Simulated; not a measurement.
# The cluster TiH₄O₄: a spread of methods and bases, part 2 of 2

Gaussian basis; the settings change from run to run.

## (11) CAM-B3LYP/def2-SVPD

Options: D3(BJ) dispersion.

Contents of in.yaml:

```yaml
crystal:
  periodic: [false, false, false]
  atoms:
    - {symbol: Ti, position_ang: [-0.062532, 0.307048, -0.068815]}
    - {symbol: O, position_ang: [-1.102369, -1.397741, -0.968896]}
    - {symbol: O, position_ang: [-0.087352, 1.605776, 1.122331]}
    - {symbol: O, position_ang: [-1.417572, -0.906563, 0.375938]}
    - {symbol: O, position_ang: [1.505970, -0.578425, -0.139983]}
    - {symbol: H, position_ang: [-0.516002, -2.167619, -0.773760]}
    - {symbol: H, position_ang: [-0.279074, 1.168344, -1.536248]}
    - {symbol: H, position_ang: [2.354932, -0.334484, 0.268830]}
    - {symbol: H, position_ang: [-0.396000, 2.303673, 1.720603]}
basis:
  gaussian: {orbitals: def2-SVPD}
hamiltonian: {xc: {name: CAM-B3LYP}, dispersion: d3bj}
scf: {omitted_lower_state_checks: [starts]}
```

Run with:

```console
$ dft run in.yaml --threads 2 --pin off --events-out ev --progress --plain --max-ram 4352MiB
```

The program printed (excerpt; [...] marks lines left out):

```text
Functional definition: CAM-B3LYP
  name "CAM-B3LYP"
  cite "Yanai, Tew & Handy, Chem. Phys. Lett. 393, 51 (2004) doi:10.1016/j.cplett.2004.06.011"
  cite "Iikura, Tsuneda, Yanai & Hirao, J. Chem. Phys. 115, 3540 (2001) doi:10.1063/1.1383587"
  cite "Becke, Phys. Rev. A 38, 3098 (1988) doi:10.1103/PhysRevA.38.3098"
  cite "Lee, Yang & Parr, Phys. Rev. B 37, 785 (1988) doi:10.1103/PhysRevB.37.785"
  cite "Vosko, Wilk & Nusair, Can. J. Phys. 58, 1200 (1980) doi:10.1139/p80-159"
[...]
  # Exact exchange under (alpha + beta erf(omega r))/r, Becke's under what is left of 1/r.
[...]
1482 factors; their error is unknown
492 factors; integrals over basis functions are off by at most 2.0e-5 eV
[...]
mean field -31359.57172217 eV, -1152.4430045086 hartree, gradient 4.7e-5 eV, S^2 0.000000; 0 other end points of the search recorded, 0 dependent functions left out
reference -31359.57187255 eV, -1152.4430100349 hartree; 29, 29 occupied and 129, 129 virtual orbitals, 1482 factors
Total energy: -31359.70450648 eV, -1152.4478842421 hartree
Checks for a lower state left out: starts
```

Wall time 6.5 s (2 threads of Arm Neoverse V1, shared host).

## (12) B97M-V/6-31G*

in.yaml, as its differences from that of step 11:

```diff
@@ -13,4 +13,4 @@
 basis:
-  gaussian: {orbitals: def2-SVPD}
-hamiltonian: {xc: {name: CAM-B3LYP}, dispersion: d3bj}
+  gaussian: {orbitals: "6-31G*"}
+hamiltonian: {xc: {name: B97M-V}}
 scf: {omitted_lower_state_checks: [starts]}
```

Launched as before.

The program printed (excerpt; [...] marks lines left out):

```text
Functional definition: B97M-V
  name "B97M-V"
  cite "Mardirossian & Head-Gordon, J. Chem. Phys. 142, 074111 (2015) doi:10.1063/1.4907719"
  cite "Becke, J. Chem. Phys. 107, 8554 (1997) doi:10.1063/1.475007"
  cite "Vydrov & Van Voorhis, J. Chem. Phys. 133, 244103 (2010) doi:10.1063/1.3521275"
  # Of w^i u^j: cxij and so on, Table III.
[...]
  gx(w, u) = cx00 + cx01*u + cx02*u^2 + (cx10 + cx11*u)*w
  gss(w, u) = css00 + css02*u^2 + css10*w + (css32*w^3 + css42*w^4)*u^2
  gos(w, u) = cos00 + cos01*u + cos03*u^3 + cos10*w + cos32*w^3*u^2
[...]
      + integral(e_c_pw_mod_opposite_spin*gos(b97_w_opposite, b97_u_opposite)) + vv10(b, c)
[...]
1134 factors; their error is unknown
[...]
mean field -31359.70211527 eV, -1152.4477963667 hartree, gradient 3.0e-5 eV, S^2 0.000000; 0 other end points of the search recorded, 0 dependent functions left out
reference -31359.70224067 eV, -1152.4478009751 hartree; 29, 29 occupied and 75, 75 virtual orbitals, 1134 factors
Total energy: -31359.70224067 eV, -1152.4478009751 hartree
Checks for a lower state left out: starts
```

Wall time 12 s (2 threads of Arm Neoverse V1, shared host).

## (13) B97/def2-SVP

Options: multiplicity 3, restricted open-shell orbitals, a point charge of 2.00 e beside it, high accuracy, the search for lower states set to off.

in.yaml, as its differences from that of step 12:

```diff
@@ -13,4 +13,6 @@
 basis:
-  gaussian: {orbitals: "6-31G*"}
-hamiltonian: {xc: {name: B97M-V}}
-scf: {omitted_lower_state_checks: [starts]}
+  gaussian: {orbitals: def2-SVP, point_charges: [{charge: 2.00, position_ang: [6.626, 0.869, 0.766]}]}
+magnetization: {spin_polarized: false, initial_magnetization: 2}
+hamiltonian: {xc: {name: B97}}
+accuracy: high
+scf: {lower_state_search: off}
```

The command is unchanged.

The program printed (excerpt; [...] marks lines left out):

```text
Functional definition: B97
  name "B97"
  cite "Becke, J. Chem. Phys. 107, 8554 (1997) doi:10.1063/1.475007"
[...]
      + integral(e_c_pw_opposite_spin*poly(b97_u_opposite, cos0, cos1, cos2))
[...]
2512 factors; integrals over basis functions are off by at most 7.7e-9 eV
[...]
mean field -31350.68098320 eV, -1152.1162758779 hartree, gradient 8.9e-9 eV, S^2 2.000000; 0 other end points of the search recorded, 0 dependent functions left out
reference -31350.68098847 eV, -1152.1162760714 hartree; 30, 28 occupied and 77, 79 virtual orbitals, 2512 factors
Total energy: -31350.68098847 eV, -1152.1162760714 hartree
Checks for a lower state left out: stability, starts, cluster_reference, orbital_swaps, neighbouring_geometries, increment
```

It took 49 s on 2 threads of Arm Neoverse V1, shared host.

## (14) All runs side by side

```
              level  charge  multiplicity               geometry  functions  energy (eV)    time
     PBE0/def2-SVPD       0             1                relaxed        158   -31347.038     6 s
  wB97X/aug-cc-pVDZ       0             1                relaxed        187   -31369.396    20 s
     BLYP/def2-TZVP       0             1                relaxed        193   -31374.266   4.6 s
         RPA/STO-3G       0             1                relaxed         42   -30967.469  0.35 s
       B2PLYP/6-31G       0             1                relaxed         73   -31350.525   7.5 s
       BHLYP/6-31G*       0             1  relaxed, point charge        104   -31361.897     4 s
   B2GP-PLYP/6-31G*      -1             2                relaxed        104   -31350.127    31 s
         MP2/6-31G*       1             2                 shaken        104   -31312.996    33 s
CAM-B3LYP/def2-TZVP       0             1                relaxed        193   -31371.817     9 s
CAM-B3LYP/def2-SVPD       0             1                relaxed        158   -31359.705   6.5 s
      B97M-V/6-31G*       0             1                relaxed        104   -31359.702    12 s
       B97/def2-SVP       0             3  relaxed, point charge        107   -31350.681    49 s
```

## (15) Summary of results

The summary covers parts 1 to 2.

| quantity | value |
| --- | --- |
| runs | 12 |
| quickest | RPA/STO-3G, 0.35 s |
| slowest | B97/def2-SVP, 49 s |
| spread of total energies, same state and geometry | 406.8 eV |
| dipole, same state and geometry | 2.58 to 3.60 D |

What this shows: Run time spans a factor of 139, from RPA/STO-3G to B97/def2-SVP. The jobs differ in tasks and options as well as level. The totals spread over 407 eV; they can't be compared across methods or bases. At the PBE-D4/def2-SVP geometry and in the same state, runs without warnings or point charges leave forces up to 2.84 eV/Å (B2PLYP/6-31G). At that geometry and state the dipole changes by 40 % between the lowest and highest value.
